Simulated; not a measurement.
# AlAsH (quartet): PBE, r2SCAN, PBE0, B3LYP, wB97M-V, B2PLYP over vertical spin and charge gaps, cc-pVDZ

How well do these functionals follow the top wave-function level for AlAsH (quartet) over vertical spin and charge gaps?

The runs use an electronic-structure code, Gaussian basis; cc-pVDZ, all electrons in the functionals, frozen cores in the correlation of double hybrids and RPA.

The runs, in order: PBE, r2SCAN, PBE0, B3LYP, wB97M-V, B2PLYP, at charge 0, quartet; charge 0, doublet; charge 0, sextet; charge 1, triplet; charge 1, quintet.

15 further runs of the same task are left out: 10 for a known fault of the program, 5 set aside as unsound or not needed.

### 1 What is computed

The geometry is a PBE0/def2-TZVP stationary point (not a proven minimum). No spin-orbit coupling is included. The filled d shell of As may be among the frozen orbitals whatever the setting's name suggests; the logs give the count.

3 atoms, charge 0, spin multiplicity 4.

Atoms are counted from 1 here; the program's logs count them from 0.

Bond lengths: Al1–As2 2.506 Å, As2–H3 1.536 Å. Angles: Al1–As2–H3 97.9°.

No dispersion term is added; wB97M-V holds VV10 nonlocal correlation. B3LYP takes the VWN-RPA correlation.

The geometry shown and the zero of energy belong to the point charge 0, quartet. The yardstick, UCCSDTQ, and other wave-function levels (R restricted, U unrestricted, valence and pair active spaces) come from earlier runs.

### 2 PBE, charge 0, quartet

File in.yaml:

```yaml
crystal:
  periodic: [false, false, false]
  atoms:
    - {symbol: Al, position_ang: [0.000000, 0.029431, 1.850804]}
    - {symbol: As, position_ang: [0.000000, -0.030581, -0.654394]}
    - {symbol: H, position_ang: [0.000000, 1.485283, -0.902155]}
basis:
  gaussian: {orbitals: cc-pVDZ}
magnetization: {spin_polarized: true, initial_magnetization: 3}
hamiltonian: {xc: {name: PBE}}
output: {orbitals: {seedname: orbitals}}
```

Started as:

```
dft run in.yaml --threads 1 --pin off --events-out ev --progress --plain --max-ram 4096MiB --backend cpu
```

What it wrote, cut to the lines that bear on the results:

```text
Functional definition: PBE
  name "PBE"
  cite "Perdew, Burke & Ernzerhof, Phys. Rev. Lett. 77, 3865 (1996) doi:10.1103/PhysRevLett.77.3865"
  parent pbe
[...]
555 factors; integrals over basis functions are off by at most 1.2e-3 eV
[...]
mean field -67437.98907934 eV, -2478.3003875551 hartree, gradient 5.2e-6 eV, S^2 3.754029; 4 other end points of the search recorded, 0 dependent functions left out
reference -67437.98911076 eV, -2478.3003887097 hartree; 25, 22 occupied and 25, 28 virtual orbitals, 555 factors
Total energy: -67437.98911076 eV, -2478.3003887097 hartree
```

Run time: 2.5 s. Hardware: 1 thread of AMD EPYC 7R13, shared host.

From the report: ⟨S²⟩ of the determinant 3.754 (pure quartet: 3.75).

### 3 PBE, charge 0, doublet

Changes to in.yaml since step 2:

```diff
@@ -8,3 +8,3 @@
   gaussian: {orbitals: cc-pVDZ}
-magnetization: {spin_polarized: true, initial_magnetization: 3}
+magnetization: {spin_polarized: true, initial_magnetization: 1}
 hamiltonian: {xc: {name: PBE}}
```

The command is unchanged.

What it wrote, cut to the lines that bear on the results:

```text
Functional definition: PBE
  name "PBE"
  cite "Perdew, Burke & Ernzerhof, Phys. Rev. Lett. 77, 3865 (1996) doi:10.1103/PhysRevLett.77.3865"
  parent pbe
[...]
555 factors; integrals over basis functions are off by at most 1.2e-3 eV
[...]
mean field -67439.49417856 eV, -2478.3556989311 hartree, gradient 4.2e-6 eV, S^2 0.768393; 16 other end points of the search recorded, 0 dependent functions left out
reference -67439.49420617 eV, -2478.3556999459 hartree; 24, 23 occupied and 26, 27 virtual orbitals, 555 factors
Total energy: -67439.49420617 eV, -2478.3556999459 hartree
```

It took 9 s on 1 thread of AMD EPYC 7R13, shared host.

From the report: ⟨S²⟩ of the determinant 0.768 (pure doublet: 0.75).

From charge 0, quartet: -145.2 kJ/mol.

### 4 PBE, charge 0, sextet

Changes to in.yaml since step 3:

```diff
@@ -8,3 +8,3 @@
   gaussian: {orbitals: cc-pVDZ}
-magnetization: {spin_polarized: true, initial_magnetization: 1}
+magnetization: {spin_polarized: true, initial_magnetization: 5}
 hamiltonian: {xc: {name: PBE}}
```

The command is unchanged.

What it wrote, cut to the lines that bear on the results:

```text
Functional definition: PBE
  name "PBE"
  cite "Perdew, Burke & Ernzerhof, Phys. Rev. Lett. 77, 3865 (1996) doi:10.1103/PhysRevLett.77.3865"
  parent pbe
[...]
555 factors; integrals over basis functions are off by at most 1.2e-3 eV
[...]
mean field -67433.73726164 eV, -2478.1441361365 hartree, gradient 8.5e-5 eV, S^2 8.752367; 3 other end points of the search recorded, 0 dependent functions left out
reference -67433.73729373 eV, -2478.1441373157 hartree; 26, 21 occupied and 24, 29 virtual orbitals, 555 factors
Total energy: -67433.73729373 eV, -2478.1441373157 hartree
```

Wall time 2.2 s (1 thread of AMD EPYC 7R13, shared host).

From the report: ⟨S²⟩ of the determinant 8.752 (pure sextet: 8.75).

From charge 0, quartet: +410.2 kJ/mol.

### 5 PBE, charge 1, triplet

Changes to in.yaml since step 4:

```diff
@@ -8,3 +8,4 @@
   gaussian: {orbitals: cc-pVDZ}
-magnetization: {spin_polarized: true, initial_magnetization: 5}
+total_charge: 1
+magnetization: {spin_polarized: true, initial_magnetization: 2}
 hamiltonian: {xc: {name: PBE}}
```

Launched as before.

What it wrote, cut to the lines that bear on the results:

```text
Functional definition: PBE
  name "PBE"
  cite "Perdew, Burke & Ernzerhof, Phys. Rev. Lett. 77, 3865 (1996) doi:10.1103/PhysRevLett.77.3865"
  parent pbe
[...]
555 factors; integrals over basis functions are off by at most 1.2e-3 eV
[...]
mean field -67432.12239343 eV, -2478.0847908244 hartree, gradient 2.4e-5 eV, S^2 2.007289; 0 other end points of the search recorded, 0 dependent functions left out
reference -67432.12242532 eV, -2478.0847919962 hartree; 24, 22 occupied and 26, 28 virtual orbitals, 555 factors
Total energy: -67432.12242532 eV, -2478.0847919962 hartree
```

Run time: 1.2 s. Hardware: 1 thread of AMD EPYC 7R13, shared host.

From the report: ⟨S²⟩ of the determinant 2.007 (pure triplet: 2.00).

From charge 0, quartet: +566.0 kJ/mol.

### 6 PBE, charge 1, quintet

Changes to in.yaml since step 5:

```diff
@@ -9,3 +9,3 @@
 total_charge: 1
-magnetization: {spin_polarized: true, initial_magnetization: 2}
+magnetization: {spin_polarized: true, initial_magnetization: 4}
 hamiltonian: {xc: {name: PBE}}
```

Launched as before.

What it wrote, cut to the lines that bear on the results:

```text
Functional definition: PBE
  name "PBE"
  cite "Perdew, Burke & Ernzerhof, Phys. Rev. Lett. 77, 3865 (1996) doi:10.1103/PhysRevLett.77.3865"
  parent pbe
[...]
555 factors; integrals over basis functions are off by at most 1.2e-3 eV
[...]
mean field -67427.97215777 eV, -2477.9322724771 hartree, gradient 1.1e-5 eV, S^2 6.001598; 5 other end points of the search recorded, 0 dependent functions left out
reference -67427.97219266 eV, -2477.9322737591 hartree; 25, 21 occupied and 25, 29 virtual orbitals, 555 factors
Total energy: -67427.97219266 eV, -2477.9322737591 hartree
```

It took 2.7 s on 1 thread of AMD EPYC 7R13, shared host.

From the report: ⟨S²⟩ of the determinant 6.002 (pure quintet: 6.00).

From charge 0, quartet: +966.5 kJ/mol.

### 7 r2SCAN, charge 0, quartet

File in.yaml:

```yaml
crystal:
  periodic: [false, false, false]
  atoms:
    - {symbol: Al, position_ang: [0.000000, 0.029431, 1.850804]}
    - {symbol: As, position_ang: [0.000000, -0.030581, -0.654394]}
    - {symbol: H, position_ang: [0.000000, 1.485283, -0.902155]}
basis:
  gaussian: {orbitals: cc-pVDZ}
magnetization: {spin_polarized: true, initial_magnetization: 3}
hamiltonian: {xc: {name: r2SCAN}}
output: {forces: true}
```

Launched as before.

What it wrote:

```text
Functional definition: r2SCAN
  name "r2SCAN"
  cite "Furness, Kaplan, Ning, Perdew & Sun, J. Phys. Chem. Lett. 11, 8208 (2020) doi:10.1021/acs.jpclett.0c02405"
  cite "Furness, Kaplan, Ning, Perdew & Sun, J. Phys. Chem. Lett. 11, 9248 (2020) doi:10.1021/acs.jpclett.0c03077"
  parent r2scan
  parameter k0 = 0.174
  parameter k1 = 0.065
  parameter a1 = 4.9479
  exchange = r2scan_x(k0 = k0, k1 = k1, a1 = a1)
  correlation = r2scan_c
555 factors; integrals over basis functions are off by at most 1.2e-3 eV
mean field evaluation 1: about -67449.3848 eV, gradient 5.9e0 eV
mean field evaluation 2: about -67449.3196 eV, gradient 6.4e0 eV
mean field evaluation 4: about -67449.8489 eV, gradient 5.7e-1 eV
mean field evaluation 8: about -67449.8515 eV, gradient 2.6e-2 eV
mean field evaluation 16: about -67449.8515 eV, gradient 2.5e-5 eV
mean field evaluation 32: about -67449.5999 eV, gradient 2.8e-1 eV
mean field -67449.85149446 eV, -2478.7363232702 hartree, gradient 2.7e-6 eV, S^2 3.760093; 4 other end points of the search recorded, 0 dependent functions left out
the calculation of the forces begins
reference -67449.85150626 eV, -2478.7363237037 hartree; 25, 22 occupied and 25, 28 virtual orbitals, 555 factors
Total energy: -67449.85150626 eV, -2478.7363237037 hartree
Atom 0 at     0.000000     0.029431     1.850804 Å, force     0.000000    -0.001865     0.072959 eV/Å
Atom 1 at     0.000000    -0.030581    -0.654394 Å, force    -0.000000    -0.088639    -0.052197 eV/Å
Atom 2 at     0.000000     1.485283    -0.902155 Å, force     0.000000     0.090503    -0.020762 eV/Å
Dipole moment:     0.000000     0.068899    -0.024151 e Å
```

It took 7 s on 1 thread of AMD EPYC 7R13, shared host.

From the report: ⟨S²⟩ of the determinant 3.760 (pure quartet: 3.75).

### 8 r2SCAN, charge 0, doublet

Changes to in.yaml since step 7:

```diff
@@ -8,3 +8,3 @@
   gaussian: {orbitals: cc-pVDZ}
-magnetization: {spin_polarized: true, initial_magnetization: 3}
+magnetization: {spin_polarized: true, initial_magnetization: 1}
 hamiltonian: {xc: {name: r2SCAN}}
```

The command is unchanged.

What it wrote:

```text
Functional definition: r2SCAN
  name "r2SCAN"
  cite "Furness, Kaplan, Ning, Perdew & Sun, J. Phys. Chem. Lett. 11, 8208 (2020) doi:10.1021/acs.jpclett.0c02405"
  cite "Furness, Kaplan, Ning, Perdew & Sun, J. Phys. Chem. Lett. 11, 9248 (2020) doi:10.1021/acs.jpclett.0c03077"
  parent r2scan
  parameter k0 = 0.174
  parameter k1 = 0.065
  parameter a1 = 4.9479
  exchange = r2scan_x(k0 = k0, k1 = k1, a1 = a1)
  correlation = r2scan_c
555 factors; integrals over basis functions are off by at most 1.2e-3 eV
mean field evaluation 1: about -67448.5184 eV, gradient 1.5e1 eV
mean field evaluation 2: about -67408.2946 eV, gradient 5.7e1 eV
mean field evaluation 4: about -67451.0945 eV, gradient 2.4e0 eV
mean field evaluation 8: about -67451.1676 eV, gradient 8.6e-2 eV
mean field evaluation 16: about -67451.1685 eV, gradient 5.4e-4 eV
mean field evaluation 32: about -67451.2245 eV, gradient 5.1e-4 eV
mean field evaluation 64: about -67451.2165 eV, gradient 2.1e-6 eV
mean field evaluation 96: about -67451.1010 eV, gradient 2.5e0 eV
mean field -67451.22447286 eV, -2478.7867792955 hartree, gradient 2.2e-7 eV, S^2 0.799265; 13 other end points of the search recorded, 0 dependent functions left out
the calculation of the forces begins
reference -67451.22448357 eV, -2478.7867796890 hartree; 24, 23 occupied and 26, 27 virtual orbitals, 555 factors
Total energy: -67451.22448357 eV, -2478.7867796890 hartree
Atom 0 at     0.000000     0.029431     1.850804 Å, force    -0.000000     0.111085    -0.112134 eV/Å
Atom 1 at     0.000000    -0.030581    -0.654394 Å, force    -0.000000    -0.081857    -0.080667 eV/Å
Atom 2 at     0.000000     1.485283    -0.902155 Å, force     0.000000    -0.029228     0.192801 eV/Å
Dipole moment:    -0.111199     0.088724     0.227487 e Å
```

Run time: 24 s. Hardware: 1 thread of AMD EPYC 7R13, shared host.

From the report: ⟨S²⟩ of the determinant 0.799 (pure doublet: 0.75).

From charge 0, quartet: -132.5 kJ/mol.

### 9 r2SCAN, charge 0, sextet

Changes to in.yaml since step 8:

```diff
@@ -8,4 +8,3 @@
   gaussian: {orbitals: cc-pVDZ}
-magnetization: {spin_polarized: true, initial_magnetization: 1}
+magnetization: {spin_polarized: true, initial_magnetization: 5}
 hamiltonian: {xc: {name: r2SCAN}}
-output: {forces: true}
```

The command is unchanged.

What it wrote, cut to the lines that bear on the results:

```text
Functional definition: r2SCAN
  name "r2SCAN"
  cite "Furness, Kaplan, Ning, Perdew & Sun, J. Phys. Chem. Lett. 11, 8208 (2020) doi:10.1021/acs.jpclett.0c02405"
  cite "Furness, Kaplan, Ning, Perdew & Sun, J. Phys. Chem. Lett. 11, 9248 (2020) doi:10.1021/acs.jpclett.0c03077"
  parent r2scan
[...]
555 factors; integrals over basis functions are off by at most 1.2e-3 eV
[...]
mean field -67445.91977121 eV, -2478.5918351055 hartree, gradient 7.4e-5 eV, S^2 8.755618; 0 other end points of the search recorded, 0 dependent functions left out
reference -67445.91978316 eV, -2478.5918355448 hartree; 26, 21 occupied and 24, 29 virtual orbitals, 555 factors
Total energy: -67445.91978316 eV, -2478.5918355448 hartree
```

Run time: 2.7 s. Hardware: 1 thread of AMD EPYC 7R13, shared host.

From the report: ⟨S²⟩ of the determinant 8.756 (pure sextet: 8.75).

From charge 0, quartet: +379.4 kJ/mol.

### 10 r2SCAN, charge 1, triplet

Changes to in.yaml since step 9:

```diff
@@ -8,3 +8,5 @@
   gaussian: {orbitals: cc-pVDZ}
-magnetization: {spin_polarized: true, initial_magnetization: 5}
+total_charge: 1
+magnetization: {spin_polarized: true, initial_magnetization: 2}
 hamiltonian: {xc: {name: r2SCAN}}
+output: {forces: true}
```

Launched as before.

What it wrote:

```text
Functional definition: r2SCAN
  name "r2SCAN"
  cite "Furness, Kaplan, Ning, Perdew & Sun, J. Phys. Chem. Lett. 11, 8208 (2020) doi:10.1021/acs.jpclett.0c02405"
  cite "Furness, Kaplan, Ning, Perdew & Sun, J. Phys. Chem. Lett. 11, 9248 (2020) doi:10.1021/acs.jpclett.0c03077"
  parent r2scan
  parameter k0 = 0.174
  parameter k1 = 0.065
  parameter a1 = 4.9479
  exchange = r2scan_x(k0 = k0, k1 = k1, a1 = a1)
  correlation = r2scan_c
555 factors; integrals over basis functions are off by at most 1.2e-3 eV
mean field evaluation 1: about -67440.3141 eV, gradient 1.7e1 eV
mean field evaluation 2: about -67413.5379 eV, gradient 4.9e1 eV
mean field evaluation 4: about -67443.7319 eV, gradient 3.1e0 eV
mean field evaluation 8: about -67443.8446 eV, gradient 5.0e-2 eV
mean field evaluation 16: about -67443.8446 eV, gradient 8.5e-5 eV
mean field -67443.84464274 eV, -2478.5155755408 hartree, gradient 8.5e-5 eV, S^2 2.019227; 0 other end points of the search recorded, 0 dependent functions left out
the calculation of the forces begins
reference -67443.84465467 eV, -2478.5155759794 hartree; 24, 22 occupied and 26, 28 virtual orbitals, 555 factors
Total energy: -67443.84465467 eV, -2478.5155759794 hartree
Atom 0 at     0.000000     0.029431     1.850804 Å, force     0.000000     0.136496     0.232045 eV/Å
Atom 1 at     0.000000    -0.030581    -0.654394 Å, force     0.000000    -0.095844    -0.455077 eV/Å
Atom 2 at     0.000000     1.485283    -0.902155 Å, force    -0.000000    -0.040652     0.223032 eV/Å
Dipole moment:     0.000000     0.111768     1.060801 e Å
```

Run time: 3.1 s. Hardware: 1 thread of AMD EPYC 7R13, shared host.

From the report: ⟨S²⟩ of the determinant 2.019 (pure triplet: 2.00).

From charge 0, quartet: +579.6 kJ/mol.

### 11 r2SCAN, charge 1, quintet

Changes to in.yaml since step 10:

```diff
@@ -9,3 +9,3 @@
 total_charge: 1
-magnetization: {spin_polarized: true, initial_magnetization: 2}
+magnetization: {spin_polarized: true, initial_magnetization: 4}
 hamiltonian: {xc: {name: r2SCAN}}
```

The command is unchanged.

What it wrote:

```text
Functional definition: r2SCAN
  name "r2SCAN"
  cite "Furness, Kaplan, Ning, Perdew & Sun, J. Phys. Chem. Lett. 11, 8208 (2020) doi:10.1021/acs.jpclett.0c02405"
  cite "Furness, Kaplan, Ning, Perdew & Sun, J. Phys. Chem. Lett. 11, 9248 (2020) doi:10.1021/acs.jpclett.0c03077"
  parent r2scan
  parameter k0 = 0.174
  parameter k1 = 0.065
  parameter a1 = 4.9479
  exchange = r2scan_x(k0 = k0, k1 = k1, a1 = a1)
  correlation = r2scan_c
555 factors; integrals over basis functions are off by at most 1.2e-3 eV
mean field evaluation 1: about -67436.8958 eV, gradient 1.5e1 eV
mean field evaluation 2: about -67425.9622 eV, gradient 3.3e1 eV
mean field evaluation 4: about -67439.9352 eV, gradient 2.2e0 eV
mean field evaluation 8: about -67439.9862 eV, gradient 1.0e-1 eV
mean field evaluation 16: about -67439.9865 eV, gradient 2.3e-5 eV
mean field evaluation 32: about -67439.6802 eV, gradient 2.6e-1 eV
mean field -67439.98646823 eV, -2478.3737902430 hartree, gradient 6.9e-6 eV, S^2 6.003981; 4 other end points of the search recorded, 0 dependent functions left out
the calculation of the forces begins
reference -67439.98648094 eV, -2478.3737907098 hartree; 25, 21 occupied and 25, 29 virtual orbitals, 555 factors
Total energy: -67439.98648094 eV, -2478.3737907098 hartree
Atom 0 at     0.000000     0.029431     1.850804 Å, force    -0.000000    -0.630866     0.557178 eV/Å
Atom 1 at     0.000000    -0.030581    -0.654394 Å, force     0.000000     0.858897     0.470214 eV/Å
Atom 2 at     0.000000     1.485283    -0.902155 Å, force    -0.000000    -0.228031    -1.027392 eV/Å
Dipole moment:     0.000000     0.132920     0.481947 e Å
```

Run time: 6.5 s. Hardware: 1 thread of AMD EPYC 7R13, shared host.

From the report: ⟨S²⟩ of the determinant 6.004 (pure quintet: 6.00).

From charge 0, quartet: +951.8 kJ/mol.

### 12 PBE0, charge 0, quartet

Changes to in.yaml since step 11:

```diff
@@ -8,5 +8,4 @@
   gaussian: {orbitals: cc-pVDZ}
-total_charge: 1
-magnetization: {spin_polarized: true, initial_magnetization: 4}
-hamiltonian: {xc: {name: r2SCAN}}
-output: {forces: true}
+magnetization: {spin_polarized: true, initial_magnetization: 3}
+hamiltonian: {xc: {name: PBE0}}
+output: {forces: true, orbitals: {seedname: orbitals}}
```

Launched as before.

What it wrote:

```text
Functional definition: PBE0
  name "PBE0"
  cite "Adamo & Barone, J. Chem. Phys. 110, 6158 (1999) doi:10.1063/1.478522"
  cite "Perdew, Burke & Ernzerhof, Phys. Rev. Lett. 77, 3865 (1996) doi:10.1103/PhysRevLett.77.3865"
  parent pbe
  parameter a = 0.25
  parameter kappa = 0.804
  parameter beta = 0.06672455060314922
  exchange = (1 - a)*pbe_x(kappa = kappa, mu = beta*pi^2/3) + a*exact_x
  correlation = pbe_c(beta = beta)
555 factors; integrals over basis functions are off by at most 1.2e-3 eV
mean field evaluation 1: about -67440.0393 eV, gradient 4.7e0 eV
mean field evaluation 2: about -67440.2485 eV, gradient 3.3e0 eV
mean field evaluation 4: about -67440.3979 eV, gradient 3.8e-1 eV
mean field evaluation 8: about -67440.4198 eV, gradient 5.8e-2 eV
mean field evaluation 16: about -67440.4200 eV, gradient 7.2e-5 eV
mean field -67440.41996031 eV, -2478.3897207829 hartree, gradient 2.9e-7 eV, S^2 3.758570; 1 other end points of the search recorded, 0 dependent functions left out
the calculation of the forces begins
reference -67440.41998383 eV, -2478.3897216473 hartree; 25, 22 occupied and 25, 28 virtual orbitals, 555 factors
Total energy: -67440.41998383 eV, -2478.3897216473 hartree
Atom 0 at     0.000000     0.029431     1.850804 Å, force    -0.000000     0.001736     0.124809 eV/Å
Atom 1 at     0.000000    -0.030581    -0.654394 Å, force    -0.000000    -0.088334    -0.108582 eV/Å
Atom 2 at     0.000000     1.485283    -0.902155 Å, force     0.000000     0.086598    -0.016227 eV/Å
Dipole moment:     0.000000     0.068436    -0.054560 e Å
```

Wall time 3.3 s (1 thread of AMD EPYC 7R13, shared host).

From the report: ⟨S²⟩ of the determinant 3.759 (pure quartet: 3.75).

### 13 PBE0, charge 0, doublet

Changes to in.yaml since step 12:

```diff
@@ -8,3 +8,3 @@
   gaussian: {orbitals: cc-pVDZ}
-magnetization: {spin_polarized: true, initial_magnetization: 3}
+magnetization: {spin_polarized: true, initial_magnetization: 1}
 hamiltonian: {xc: {name: PBE0}}
```

Launched as before.

What it wrote:

```text
Functional definition: PBE0
  name "PBE0"
  cite "Adamo & Barone, J. Chem. Phys. 110, 6158 (1999) doi:10.1063/1.478522"
  cite "Perdew, Burke & Ernzerhof, Phys. Rev. Lett. 77, 3865 (1996) doi:10.1103/PhysRevLett.77.3865"
  parent pbe
  parameter a = 0.25
  parameter kappa = 0.804
  parameter beta = 0.06672455060314922
  exchange = (1 - a)*pbe_x(kappa = kappa, mu = beta*pi^2/3) + a*exact_x
  correlation = pbe_c(beta = beta)
555 factors; integrals over basis functions are off by at most 1.2e-3 eV
mean field evaluation 1: about -67439.7615 eV, gradient 1.3e1 eV
mean field evaluation 2: about -67426.8245 eV, gradient 3.7e1 eV
mean field evaluation 4: about -67441.7324 eV, gradient 1.1e0 eV
mean field evaluation 8: about -67441.7599 eV, gradient 4.5e-2 eV
mean field evaluation 16: about -67441.7601 eV, gradient 3.0e-3 eV
mean field evaluation 32: about -67441.8840 eV, gradient 3.3e-1 eV
mean field evaluation 64: about -67441.0658 eV, gradient 3.4e0 eV
mean field -67441.90406808 eV, -2478.4442607373 hartree, gradient 6.9e-6 eV, S^2 0.753834; 7 other end points of the search recorded, 0 dependent functions left out
the calculation of the forces begins
reference -67441.90408859 eV, -2478.4442614913 hartree; 24, 23 occupied and 26, 27 virtual orbitals, 555 factors
Total energy: -67441.90408859 eV, -2478.4442614913 hartree
Atom 0 at     0.000000     0.029431     1.850804 Å, force    -0.000000     0.114696     0.279316 eV/Å
Atom 1 at     0.000000    -0.030581    -0.654394 Å, force    -0.000000    -0.105404    -0.459331 eV/Å
Atom 2 at     0.000000     1.485283    -0.902155 Å, force     0.000000    -0.009293     0.180014 eV/Å
Dipole moment:     0.000000     0.094692     0.162088 e Å
```

Run time: 7 s. Hardware: 1 thread of AMD EPYC 7R13, shared host.

From the report: ⟨S²⟩ of the determinant 0.754 (pure doublet: 0.75).

From charge 0, quartet: -143.2 kJ/mol.

### 14 PBE0, charge 0, sextet

Changes to in.yaml since step 13:

```diff
@@ -8,4 +8,4 @@
   gaussian: {orbitals: cc-pVDZ}
-magnetization: {spin_polarized: true, initial_magnetization: 1}
+magnetization: {spin_polarized: true, initial_magnetization: 5}
 hamiltonian: {xc: {name: PBE0}}
-output: {forces: true, orbitals: {seedname: orbitals}}
+output: {orbitals: {seedname: orbitals}}
```

Same command.

What it wrote, cut to the lines that bear on the results:

```text
Functional definition: PBE0
  name "PBE0"
  cite "Adamo & Barone, J. Chem. Phys. 110, 6158 (1999) doi:10.1063/1.478522"
  cite "Perdew, Burke & Ernzerhof, Phys. Rev. Lett. 77, 3865 (1996) doi:10.1103/PhysRevLett.77.3865"
  parent pbe
[...]
555 factors; integrals over basis functions are off by at most 1.2e-3 eV
[...]
mean field -67436.31326238 eV, -2478.2388024177 hartree, gradient 3.5e-5 eV, S^2 8.753515; 0 other end points of the search recorded, 0 dependent functions left out
reference -67436.31328641 eV, -2478.2388033008 hartree; 26, 21 occupied and 24, 29 virtual orbitals, 555 factors
Total energy: -67436.31328641 eV, -2478.2388033008 hartree
```

Run time: 1.8 s. Hardware: 1 thread of AMD EPYC 7R13, shared host.

From the report: ⟨S²⟩ of the determinant 8.754 (pure sextet: 8.75).

From charge 0, quartet: +396.2 kJ/mol.

[end of part 1 of 3]
